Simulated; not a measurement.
# FeCo3: debugging inputs

Aim, for FeCo3: alter the input in ways that users do by mistake, and trace each outcome to its cause.

Computed with an electronic-structure code (DFT PBEsol, scalar-relativistic, plane waves, PAW for the base; runs at other levels say so in their headings and inputs, unless a step's input says otherwise).

2 further runs of the same task are left out: 1 that didn't finish, 1 set aside as unsound or not needed. Runs told in other sessions of the task aren't counted.

## Step 1: Starting point

It takes space group Pm-3m (No. 221, cubic). Conventional cell: a = 3.536 Å, b = 3.536 Å, c = 3.536 Å, α = 90.00°, β = 90.00°, γ = 90.00°. Fe (site symmetry m-3m) has 12 Co at 2.50 Å in its first shell of neighbours. Co (site symmetry 4/mmm) has 4 Fe at 2.50 Å and 8 Co at 2.50 Å in its first shell of neighbours.

Structure file:

```
Fe Co
1.0
     3.53570    0.00000    0.00000
     0.00000    3.53570    0.00000
     0.00000    0.00000    3.53570
Fe Co
1 3
Direct
  0.00000 0.00000 0.00000
  0.50000 0.50000 0.00000
  0.50000 0.00000 0.50000
  0.00000 0.50000 0.50000
```

Source of the structure: the Materials Project (structure only). It is taken as it stands there.

## Step 2: The base run, which the others are set against

Input file input.yaml:

```yaml
crystal:
  lattice:
    - [3.53570262, 0.0, 0.0]
    - [0.0, 3.53570262, 0.0]
    - [0.0, 0.0, 3.53570262]
  atoms:
    - { symbol: Fe, position: [0.0, 0.0, 0.0], spin: 2.89 }
    - { symbol: Co, position: [0.5, 0.5, 0.0], spin: 1.87 }
    - { symbol: Co, position: [0.5, 0.0, 0.5], spin: 1.87 }
    - { symbol: Co, position: [0.0, 0.5, 0.5], spin: 1.87 }
basis:
  ecutwfc: 420
kpoints:
  mp_grid: { grid: [12, 12, 12] }
hamiltonian:
  xc: pbesol
scf:
  occupations: { method: gaussian, width: 0.1 }
output:
  forces: true
  stress: true
  eigenvalues: true
  populations: true
  write_density: true
  write_potential: true
  elf: true
  volumetric_format: npy
magnetization:
  spin_polarized: true
```

It was run beforehand and gave: -4931.9202 eV/atom at zero smearing, pressure -8.48 GPa, largest force 0.000 eV/Å, no gap on the mesh, site moments Fe +2.59, Co +1.66 (×3) μB, in 13 SCF cycles and 32 s.

Besides its fault, a trial may differ from the base in small things (no populations, a cap on cycles, a coarser mesh, a wider smearing) that keep it short.

## Step 3: Trial 1: the input is changed

Input file input.yaml:

```yaml
crystal:
  lattice:
    - [3.53570262, 0.0, 0.0]
    - [0.0, 3.53570262, 0.0]
    - [0.0, 0.0, 3.53570262]
  atoms:
    - { symbol: Fe, position: [0.0, 0.0, 0.0], spin: 2.85 }
    - { symbol: Co, position: [0.5, 0.5, 0.0], spin: 1.83 }
    - { symbol: Co, position: [0.5, 0.0, 0.5], spin: 1.83 }
    - { symbol: Co, position: [0.0, 0.5, 0.5], spin: 1.83 }
basis:
  ecutwfc: 420
kpoints:
  mp_grid: { grid: [12, 12, 12] }
hamiltonian:
  xc: pbesol
scf:
  occupations: { method: gaussian, width: 0.1 }
  max_iter: 2
  convergence: { accept_max_iter: true }
  initial_density: { chi_scale: 0, normalization: atom }
output:
  forces: true
  stress: true
  eigenvalues: true
  populations: true
magnetization:
  spin_polarized: true
```

Command:

```sh
$ dft run input.yaml --threads 1 --pin off --max-ram 2560MiB --backend cpu --events-out ev --progress --plain --runs-dir out
```

The program printed:

```text
Warning: output.stress: scf.convergence.accept_max_iter lets an SCF close with its threshold on dr2 unmet. What such a close leaves in the stress no threshold then bounds, and a free energy that looks settled does not show it. To mend it, remove scf.convergence.accept_max_iter
settings of this run that can trade accuracy for cost: scf.convergence.accept_max_iter: true. Do not mix this run's numbers with those of runs without the same settings; the input reference describes each key
Warning: RAYON_NUM_THREADS=1 ignored (pool sized by the plan → 1); use --threads N
Engine: dft, x86_64-unknown-linux-gnu
Pseudopotentials: kind: paw
Pseudopotential: Fe, paw, valence charge 16, recommended cutoff 420 eV (normal), Fe.paw
Pseudopotential: Co, paw, valence charge 17, recommended cutoff 420 eV (normal), Co.paw
Functional definition: PBEsol
  exchange = pbesol_x
  correlation = pbesol_c
Crystal: 4 atoms, lattice volume = 44.201 Å³
Basis set: ecut = 420 eV, 847 PW (Γ), exchange–correlation on 48×48×48 points (8 copies of the dense FFT grid, shifted against one another)
Bands: 46, of which v1, the nominal top of the filled ones, is band 34 counted from 1 (33 counted from 0)
Symmetry: 48 space group operations
Space group: Pm-3m (ITA 221), of the structure as read, at distance tolerance 3.5e-5 Å
Magnetic group: BNS 221.92 (UNI 1594), of the structure as read, at distance tolerance 3.5e-5 Å
k-points: 84 of 1728
Non-local potential: Fe, projectors of the file, l = 0: 3, l = 1: 2, l = 2: 3, l = 3: 1
Non-local potential: Co, projectors of the file, l = 0: 3, l = 1: 2, l = 2: 3, l = 3: 1
PAW form: soft (Blöchl's): semilocal exchange-correlation on the pseudo side does not see the compensation charge
PAW frozen core: Fe, regenerated for the run's functional, and the local potential with it (the file was generated under x = pbe(κ = 0.804, μ = 0.2195149727645171), c = pbe(β = 0.06672455060314922))
PAW frozen core: Co, regenerated for the run's functional, and the local potential with it (the file was generated under x = pbe(κ = 0.804, μ = 0.2195149727645171), c = pbe(β = 0.06672455060314922))
PAW one-centre angular grid: Fe, 590 points (default); XC on 64 Gauss nodes
PAW one-centre angular grid: Co, 590 points (default); XC on 64 Gauss nodes
Initial density: superposition of atomic densities (neutral atoms: chi_scale 0, normalization atom)
Starting moments: Σ|m| = 8.34 μB on 4 of 4 sites
Initial wavefunctions: pseudopotential atomic-orbital guess
Functional: x = pbesol(κ = 0.804, μ = 0.12345679012345678), c = pbesol(β = 0.046)
SCF iter   1: F=—  HF=-19727.344368 eV  |F-HF|=—  |Δ(HF+E_count)|=         —  Δρ=8.79e-2 (↑7.29e-2 ↓8.79e-2)  dr2=6.09e0  dr2_m=2.73e-1  M=7.236 μB ∫|m|=7.433 μB  β_m=0.30  ethr=3.10e-3  ⟨swp⟩=5.4  Hψ=69967  notcnv=0
Mixer restart at iter 1: flushing history
preconditioner: auto → Kerker (q_TF=auto, 2.924 Å⁻¹)  [metal: Δε(μ)=0.004 eV  Ē_g=8.759 eV  σ=0.100 eV  W_gap=0.02  n_scr=18 (ndim 8)  ℏωp=33.0 eV  f_vac=0.000  D(μ)=5.35/eV (n_scr^D=80)]
spin=Collinear: Kerker preconditioning applied to the charge; magnetization (m = ρ↑ − ρ↓) channel mixes plain (no charge-response kernel on spin).
SCF iter   2: F=-19725.900493 eV  HF=-19727.810754 eV  |F-HF|=1.91e0  |Δ(HF+E_count)|=   4.66e-1  Δρ=5.37e-2 (↑3.32e-2 ↓5.37e-2)  dr2=1.93e0  dr2_m=2.11e-1  M=7.251 μB ∫|m|=7.508 μB  ethr=3.10e-3  ⟨swp⟩=5.5  Hψ=54137  notcnv=0
stopped at the declared iteration budget: scf.max_iter = 2 spent with dr2 = 1.9e0 eV against the standard gate 1.0e-7 eV (scf.convergence.accept_max_iter; the run is reported unconverged — every observable carries the unconverged density's error)
SCF 1 stopped at its iteration budget after 2 iterations (unconverged): F = -19725.900493 eV  dr2 = 1.93e0
SCF stopped at the declared iteration budget after 2 iterations (unconverged)
Magnetization: 7.2508 μB (37.1254 up, 29.8746 down)
Absolute magnetization: 7.5084 μB (∫|ρ↑−ρ↓|, with the PAW one-centre terms)
Spin contamination: 0.0703 ħ² per cell (⟨S²⟩ above its minimum at these occupations)
Per-site moments (μB) at R_I (Å): [(2.7104152175139844, 1.0312992107801802), (1.5383948436867119, 1.0312992107801802), (1.5383948436867114, 1.0312992107801802), (1.5383948436867119, 1.0312992107801802)]
Free energy (F): -19725.900493 eV
Harris-Foulkes:  -19727.810754 eV  (|F-HF|=1.91e0)
Internal energy: -19725.876378 eV  (E = F + TS)
E sigma→0 (E₀):  -19725.888435 eV
Entropy (-TS):   -0.024115 eV (-6.029 meV/atom)
Fermi energy:    18.099846 eV
--- Per-component energies (eV) ---
  E_band       = -976.690797
  E_kinetic    = 1707.979197
  E_local      = -10711.013024  (includes V_loc(G=0)·N_el)
  E_nonlocal   = 1611.235075
  E_hartree    = 4521.470891
  E_xc         = -586.616655
  E_vxc        = -760.015413  (∫ρ·V_xc dr)
  E_paw        = -5788.630117  (= ΣΔE_a)
  E_vpaw       = -1764.251427  (= ΣTr[D̂ρ^β])
  E_aug_tail   = 0.000969  (compensation charges beyond the density's cutoff)
  E_ewald      = -10481.047173
  E_core_change = 0.744459  (= ΣΔE_core)
  E_smearing   = -0.024115  (= −TS)
  E_closure    = -0.000000  (closes the sum)
  Σ components = -19725.900493   (vs F -19725.900493, Δ=0.00e0)
--- Forces (eV/Å), atoms counted from 1 ---
  atom   1  Fe     0.00000000     0.00000000    -0.00000000
  atom   2  Co    -0.00000000     0.00000000    -0.00000000
  atom   3  Co    -0.00000000     0.00000000     0.00000000
  atom   4  Co    -0.00000000    -0.00000000     0.00000000
  max |Σ_I F_I| component: 5.16e-21 eV/Å
--- Stress (GPa, compression-positive) ---
       -3.372440       0.000000       0.000000
        0.000000      -3.372440       0.000000
        0.000000       0.000000      -3.372440
  P = ⅓ Tr σ = -3.3724 GPa (-33.724 kbar)
--- Band table (eV; the first three rows and the last of 168) ---
  k-point 0 ↑: bands = ["-77.9920", "-77.9430", "-77.9430", "-69.7909", "-41.2057", "-41.2057", "-41.2057", "-41.0793", "-41.0793", "-41.0793", "-41.0025", "-41.0025", "-41.0025", "-35.7629", "-35.7629", "-35.7629", "9.2163", "12.9629", "12.9629", "13.0313", "13.5545", "13.5545", "13.5545", "15.5367", "15.5367", "15.5367", "16.6778", "16.6778", "17.3433", "17.6190", "17.6190", "17.6190", "17.6381", "17.6381", "18.0023", "18.0023", "18.0023", "20.5654", "20.5654", "20.5654", "27.7009", "27.7009", "27.8346", "32.5402", "32.5402", "32.5402"]
  k-point 1 ↑: bands = ["-77.9913", "-77.9438", "-77.9430", "-69.7909", "-41.2037", "-41.2037", "-41.2024", "-41.0798", "-41.0798", "-41.0794", "-41.0061", "-41.0039", "-41.0039", "-35.7634", "-35.7630", "-35.7630", "9.3076", "12.9888", "13.0140", "13.0722", "13.5851", "13.5899", "13.5899", "15.4983", "15.5638", "15.5638", "16.6423", "16.6892", "17.3091", "17.4580", "17.4580", "17.5945", "17.6119", "17.6190", "17.8661", "17.8661", "18.0020", "20.1180", "20.8813", "20.8813", "27.7170", "27.7938", "28.3361", "32.2103", "32.2103", "32.2710"]
  k-point 2 ↑: bands = ["-77.9892", "-77.9459", "-77.9430", "-69.7909", "-41.1978", "-41.1978", "-41.1926", "-41.0815", "-41.0815", "-41.0798", "-41.0164", "-41.0079", "-41.0079", "-35.7649", "-35.7633", "-35.7633", "9.5785", "13.0367", "13.1605", "13.2044", "13.6753", "13.6968", "13.6968", "15.3900", "15.6471", "15.6471", "16.5426", "16.7247", "16.9923", "16.9923", "17.2013", "17.4672", "17.5452", "17.6195", "17.6493", "17.6493", "18.0015", "19.0956", "21.6285", "21.6285", "27.7681", "27.8349", "29.7674", "31.1677", "31.1678", "31.6171"]
  k-point 83 ↓: bands = ["-76.0464", "-76.0464", "-76.0464", "-67.0121", "-39.3898", "-39.3220", "-39.3220", "-39.3220", "-39.1343", "-39.1343", "-39.1343", "-39.1144", "-39.1144", "-33.0341", "-33.0341", "-33.0341", "14.2192", "14.2192", "14.2192", "14.2810", "17.0200", "17.0200", "17.0200", "17.2558", "17.2558", "17.2558", "17.4823", "17.4823", "18.2055", "18.3539", "18.3539", "18.3539", "19.2293", "19.2293", "19.2293", "19.8731", "19.8731", "19.8731", "20.0021", "20.0021", "25.6533", "25.6533", "25.6533", "25.9235", "39.5426", "39.5426"]
--- Löwdin populations: 4 sites ---
  site symbol       q [e]    m [muB]
     0     Fe     15.4738     2.8248
     1     Co     16.9046     1.5275
     2     Co     16.9046     1.5275
     3     Co     16.9046     1.5275
  spilling = 0.012124 (of n_electrons = 67.000000)
settings of this run that can trade accuracy for cost: scf.convergence.accept_max_iter: true. Do not mix this run's numbers with those of runs without the same settings; the input reference describes each key
```

It took 27 s on 1 thread of Oxide Virtual Turin-like (Zen 5), shared host; peak memory 0.6 GiB.

Cause: The run ended without meeting its threshold. The fault is an unconverged density accepted at the iteration limit. The numbers come from a density that isn't self-consistent. Remedy: a higher limit and no acceptance.

## Step 4: Trial 2

Input file input.yaml:

```yaml
crystal:
  lattice:
    - [3.53570262, 0.0, 0.0]
    - [0.0, 3.53570262, 0.0]
    - [0.0, 0.0, 3.53570262]
  atoms:
    - { symbol: Fe, position: [0.0, 0.0, 0.0], spin: 2.85 }
    - { symbol: Co, position: [0.5, 0.5, 0.0], spin: 1.83 }
    - { symbol: Co, position: [0.5, 0.0, 0.5], spin: 1.83 }
    - { symbol: Co, position: [0.0, 0.5, 0.5], spin: 1.83 }
basis:
  ecutwfc: 420
kpoints:
  mp_grid: { grid: [12, 12, 12] }
hamiltonian:
  xc: pbesol
scf:
  occupations: { method: gaussian, width: 0.1 }
  smearing: 0.1
output:
  forces: true
  stress: true
  eigenvalues: true
  populations: true
magnetization:
  spin_polarized: true
```

Command:

```sh
$ dft run input.yaml --threads 1 --pin off --max-ram 2560MiB --backend cpu --events-out ev --progress --plain --runs-dir out
```

The program printed:

```text
Error: YAML parse error: error: line 19 column 3: unknown field `smearing`, expected one of max_iter, algorithm, n_extra_bands, self_checks, convergence, lower_state_search, omitted_lower_state_checks, lower_solution_reach, mixing, occupations, eigensolver, initial_density, exx
  --> <input>:19:3
   |
17 | scf:
18 |   occupations: { method: gaussian, width: 0.1 }
19 |   smearing: 0.1
   |   ^ unknown field `smearing`, expected one of max_iter, algorithm, n_extra_bands, self_checks, convergence, lower_state_search, omitted_lower_state_checks, lower_solution_reach, mixing, occupations, eigensolver, initial_density, exx
20 | output:
21 |   forces: true
   |
```

Run time: 0.06 s. Hardware: 1 thread of Oxide Virtual Turin-like (Zen 5), shared host; peak memory 0.027 GiB.

**Diagnosis.** The input was turned down. The fault is a key that the program doesn't know. The parser takes only the keys that it knows. Remedy: the key removed, its setting being given under the right name.

## Step 5: Trial 3: the input is changed

Input file input.yaml:

```yaml
crystal:
  lattice:
    - [3.53570262, 0.0, 0.0]
    - [0.0, 3.53570262, 0.0]
    - [0.0, 0.0, 3.53570262]
  atoms:
    - { symbol: Fe, position: [0.0, 0.0, 0.0], spin: 2.85 }
    - { symbol: Co, position: [0.5, 0.5, 0.0], spin: 1.83 }
    - { symbol: Co, position: [0.5, 0.0, 0.5], spin: 1.83 }
    - { symbol: Co, position: [0.0, 0.5, 0.5], spin: 1.83 }
basis:
  ecutwfc: 25
kpoints:
  mp_grid: { grid: [12, 12, 12] }
hamiltonian:
  xc: pbesol
scf:
  occupations: { method: gaussian, width: 0.1 }
  max_iter: 69
output:
  forces: true
  stress: true
  eigenvalues: true
  populations: true
magnetization:
  spin_polarized: true
```

Command:

```sh
$ dft run input.yaml --threads 1 --pin off --max-ram 2560MiB --backend cpu --events-out ev --progress --plain --runs-dir out
```

The program printed:

```text
Error: inconsistent input (basis.ecutwfc, kpoints): the smallest per-k basis holds n_pw = 8 plane waves (k-point 76, counted from 0 among those solved) but the deck needs at least 38 band(s) per channel, and no run solves more bands than the smallest per-k basis has plane waves; raise basis.ecutwfc until the smallest per-k basis, which caps the automatic band count, holds at least 38 plane waves
```

Run time: 0.26 s. Hardware: 1 thread of Oxide Virtual Turin-like (Zen 5), shared host; peak memory 0.095 GiB.

Cause: The program refused the input before any cycle. The fault is a cutoff meant in rydberg typed as eV. A bare number is read in eV; 1 Ry is 13.606 eV. The cure is a cutoff in eV, here the recommended one.

## Step 6: Trial 4: an altered input

Input file input.yaml:

```yaml
crystal:
  lattice:
    - [3.53570262, 0.0, 0.0]
    - [0.0, 3.53570262, 0.0]
    - [0.0, 0.0, 3.53570262]
  atoms:
    - { symbol: Fe, position: [0.0, 0.0, 0.0] }
    - { symbol: Co, position: [0.5, 0.5, 0.0] }
    - { symbol: Co, position: [0.5, 0.0, 0.5] }
    - { symbol: Co, position: [0.0, 0.5, 0.5] }
basis:
  ecutwfc: 420
kpoints:
  mp_grid: { grid: [12, 12, 12] }
hamiltonian:
  xc: pbesol
scf:
  occupations: { method: gaussian, width: 0.1 }
output:
  forces: true
  stress: true
  eigenvalues: true
```

Command:

```sh
$ dft run input.yaml --threads 1 --pin off --max-ram 2560MiB --backend cpu --events-out ev --progress --plain --runs-dir out
```

The program printed (excerpt; [...] marks lines left out):

```text
Warning: RAYON_NUM_THREADS=1 ignored (pool sized by the plan → 1); use --threads N
[...]
Pseudopotentials: kind: paw
Pseudopotential: Fe, paw, valence charge 16, recommended cutoff 420 eV (normal), Fe.paw
Pseudopotential: Co, paw, valence charge 17, recommended cutoff 420 eV (normal), Co.paw
Functional definition: PBEsol
[...]
Crystal: 4 atoms, lattice volume = 44.201 Å³
Basis set: ecut = 420 eV, 847 PW (Γ), exchange–correlation on 48×48×48 points (8 copies of the dense FFT grid, shifted against one another)
Bands: 41, of which v1, the nominal top of the filled ones, is band 34 counted from 1 (33 counted from 0)
Symmetry: 48 space group operations
Space group: Pm-3m (ITA 221), of the structure as read, at distance tolerance 3.5e-5 Å
k-points: 84 of 1728
[...]
SCF iter   1: F=—  HF=-19726.927452 eV  |F-HF|=—  |Δ(HF+E_count)|=         —  Δρ=2.69e-2  dr2=1.88e-1  ethr=1.77e-3  ⟨swp⟩=4.8  Hψ=10189  notcnv=0
[...]
SCF iter   8: F=-19726.902461 eV  HF=-19726.902461 eV  |F-HF|=1.06e-10  |Δ(HF+E_count)|=   1.86e-8  Δρ=2.73e-6  dr2=1.78e-9  ethr=1.49e-10  ⟨swp⟩=3.0  Hψ=11856  notcnv=0
[...]
SCF converged after 8 iterations
Free energy (F): -19726.902461 eV
[...]
E sigma→0 (E₀):  -19726.880315 eV
Entropy (-TS):   -0.044292 eV (-11.073 meV/atom)
Fermi energy:    18.233112 eV
[...]
--- Forces (eV/Å), atoms counted from 1 ---
  atom   1  Fe     0.00000000     0.00000000     0.00000000
  atom   2  Co     0.00000000     0.00000000    -0.00000000
  atom   3  Co     0.00000000    -0.00000000    -0.00000000
  atom   4  Co     0.00000000    -0.00000000    -0.00000000
[...]
--- Stress (GPa, compression-positive) ---
      -25.772144       0.000000       0.000000
       -0.000000     -25.772144       0.000000
        0.000000       0.000000     -25.772144
  P = ⅓ Tr σ = -25.7721 GPa (-257.721 kbar)
--- Band table (eV; the first three rows and the last of 84) ---
[...]
```

Run time: 7 s. Hardware: 1 thread of Oxide Virtual Turin-like (Zen 5), shared host; peak memory 0.46 GiB.

**Diagnosis.** The run ends without an error, yet its numbers are not those of the crystal and state that were meant. The fault is no spin polarisation on a magnet. Without spin the run can't find the magnetic state. It gives an energy at zero smearing 200 meV per atom above the sound run's, a pressure of -25.8 GPa against -8.5 and site moments none over 0.05 μB against Fe +2.59, Co +1.66 (×3). The cure is spin polarisation with moments.

## Step 7: Trial 5: the input is changed

Input file input.yaml:

```yaml
crystal:
  lattice:
    - [3.53570262, 0.0, 0.0]
    - [0.0, 3.53570262, 0.0]
    - [0.0, 0.0, 3.53570262]
  atoms:
    - { symbol: Fe, position: [0.0, 0.0, 0.0], spin: 2.85 }
    - { symbol: Co, position: [0.5, 0.5, 0.0], spin: 1.83 }
    - { symbol: Co, position: [0.5, 0.0, 0.5], spin: 1.83 }
    - { symbol: Co, position: [0.0, 0.5, 0.5], spin: 1.83 }
basis:
  ecutwfc: 420
kpoints:
  mp_grid: { grid: [12, 12, 12] }
hamiltonian:
  xc: pbesol
  hubbard: { sites: [{ species: Ti, l: d, u_eff: 4.0 }] }
scf:
  occupations: { method: gaussian, width: 0.1 }
output:
  forces: true
  stress: true
  eigenvalues: true
  populations: true
magnetization:
  spin_polarized: true
```

Command:

```sh
$ dft run input.yaml --threads 1 --pin off --max-ram 2560MiB --backend cpu --events-out ev --progress --plain --runs-dir out
```

The program printed:

```text
Error: inconsistent input (hamiltonian.hubbard.sites[].species, crystal.atoms): hamiltonian.hubbard: Ti is not a species of this cell
```

Wall time 0.22 s (1 thread of Oxide Virtual Turin-like (Zen 5), shared host); peak memory 0.099 GiB.

What went wrong: The program refused the input before any cycle. The fault is a Hubbard U on a species that isn't in the cell. The entry names no atom of the cell. Remedy: the entry removed.

## Step 8: Summary of results

```
quantity                                                                  value
 trial 1  an unconverged density accepted at the iteration limit: not converged
 trial 2                           a key that the program doesn't know: refused
 trial 3                         a cutoff meant in rydberg typed as eV: refused
 trial 4              no spin polarisation on a magnet: converged, wrong result
 trial 5               a Hubbard U on a species that isn't in the cell: refused
```

The listed cell is far from this method's equilibrium (-8.5 GPa, forces up to 0.00 eV/Å), so its values are not those of the relaxed crystal. Of the 5 altered inputs in this session: 3 refused, 1 not converged or ended by an error and 1 finished with a wrong result. Those that finish are the dangerous kind: their numbers look like results, and only the log's warnings or a comparison with a sound run give them away. 
